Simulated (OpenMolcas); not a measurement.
# AsH3 (arsine) at HF/def2-QZVPPD (RICD fitting)

Aim: the energy change on altering one bond length of AsH3 (arsine) at HF/def2-QZVPPD (RICD fitting), from 2 runs. 

Program for the calculation: OpenMolcas 26.06.

**The experiment to reproduce.**

From NIST CCCBDB, for the gas: dipole moment 0.2 D.

The runs below are set against these values where they give the same quantity.

### 1 The structure to begin with

AsH3 has 4 atoms, charge 0, and is taken as a singlet. SMILES: `[AsH3]`. Geometry: relaxed at PBE0-D4/def2-TZVP.

Bond lengths: As1–H2 1.522 Å, As1–H3 1.522 Å, As1–H4 1.522 Å. Angles: H2–As1–H3 92.0°, H2–As1–H4 92.0°, H3–As1–H4 92.0°.

### 2 A single-point energy at HF/def2-QZVPPD (RICD fitting)

File mol.xyz:

```xyz
4

As    -0.215800     0.487600    -0.346000
H      0.349900     0.630300     1.059400
H     -1.068000    -0.705500     0.061100
H      0.933900    -0.412500    -0.774500
```

File job.input:

```
* AsH3 Hartree-Fock
>>> EXPORT MOLCAS_PRINT=2

&gateway
  baslib=$CurrDir
  coord=mol.xyz
  basis=def2-QZVPPD
  group=NoSym
  ricd

&seward

&scf
  prorbitals=0
```

The basis set def2-QZVPPD is read from a file made from the Basis Set Exchange's data (not shown).

Started as:

```
export MOLCAS_MEM=1860
pymolcas job.input > job.log
```

What it wrote:

```text
--- Start Module: gateway ---
[...]
--- Stop Module: gateway /rc=_RC_ALL_IS_WELL_ ---
[...]
--- Start Module: seward ---
[...]
      Basis functions          194
[...]
--- Stop Module: seward /rc=_RC_ALL_IS_WELL_ ---
[...]
--- Start Module: scf ---
[...]
       Convergence after  10 Iterations
[...]
::    Total SCF energy                              -2235.9769356899
[...]
      Total spin, S                                     0.0000000000
[...]
      Total electronic charge=   36.000000
      Total            charge=   -0.000000
[...]
      Dipole Moment (debye):
      Origin of the operator (angstrom)=   -0.2046    0.4624   -0.3281
                   X=  1.1491E-01               Y= -2.5978E-01               Z=  1.8432E-01           Total=  3.3862E-01
      Quadrupole Moment (debye*angstrom):
[...]
--- Stop Module: scf /rc=_RC_ALL_IS_WELL_ ---
[...]
```

It took 27 s on 1 thread of Arm Neoverse V2, shared host; peak memory 0.47 GiB.

### 3 The distorted shape at the same level

File mol.xyz:

```xyz
4

As    -0.781510     0.344897    -1.751425
H      0.349900     0.630300     1.059400
H     -1.633710    -0.848203    -1.344325
H      0.368190    -0.555203    -2.179925
```

File job.inp:

```
* AsH3 Hartree-Fock
>>> EXPORT MOLCAS_PRINT=2
&GATEWAY
BASLIB = $CurrDir
COORD = mol.xyz
BASIS = def2-QZVPPD
GROUP = NoSym
RICD
&SEWARD
&SCF
PRORBITALS = 0
```

The basis set def2-QZVPPD is read from a file made from the Basis Set Exchange's data (not shown).

Started as:

```
export MOLCAS_MEM=1860
pymolcas job.inp > job.log
```

What it wrote:

```text
--- Start Module: gateway ---
[...]
--- Stop Module: gateway /rc=_RC_ALL_IS_WELL_ ---
[...]
--- Start Module: seward ---
[...]
      Basis functions          194
[...]
--- Stop Module: seward /rc=_RC_ALL_IS_WELL_ ---
[...]
--- Start Module: scf ---
[...]
       Convergence after  13 Iterations
[...]
::    Total SCF energy                              -2235.8128023907
[...]
      Total spin, S                                     0.0000000000
[...]
      Total electronic charge=   36.000000
      Total            charge=   -0.000000
[...]
      Dipole Moment (debye):
      Origin of the operator (angstrom)=   -0.7630    0.3215   -1.7154
                   X= -1.1044E+00               Y= -8.2816E-01               Z= -2.9364E+00           Total=  3.2447E+00
      Quadrupole Moment (debye*angstrom):
[...]
--- Stop Module: scf /rc=_RC_ALL_IS_WELL_ ---
[...]
```

It took 29 s on 1 thread of Arm Neoverse V2, shared host; peak memory 0.47 GiB.

### 4 Outcome

At HF/def2-QZVPPD (RICD fitting):

```
                                                          quantity           value
                                         first shape: total energy  -2235.97694 Eh
                                        first shape: dipole moment          0.34 D
                                          first shape: HOMO energy       -10.41 eV
                                          first shape: LUMO energy         1.41 eV
                                        first shape: HOMO–LUMO gap        11.82 eV
                                     distorted shape: total energy  -2235.81280 Eh
                                    distorted shape: dipole moment          3.24 D
                                      distorted shape: HOMO energy        -8.40 eV
                                      distorted shape: LUMO energy        -1.38 eV
                                    distorted shape: HOMO–LUMO gap         7.03 eV
energy change with the As1–H2 bond stretched from 1.522 to 3.043 Å        4.466 eV
```

What this shows: One bond (distorted shape) is far stretched, which a spin-restricted single reference describes badly; a broken-symmetry solution may lie lower. With the As1–H2 bond stretched from 1.522 to 3.043 Å the energy rises by 4.47 eV (103 kcal/mol). The first shape isn't relaxed at this level, so the change isn't measured from a minimum. A restricted reference can't describe the breaking bond well at this length. The measured dipole moment is 0.20 D (NIST CCCBDB); the computed value is 0.14 D (69 %) too high.
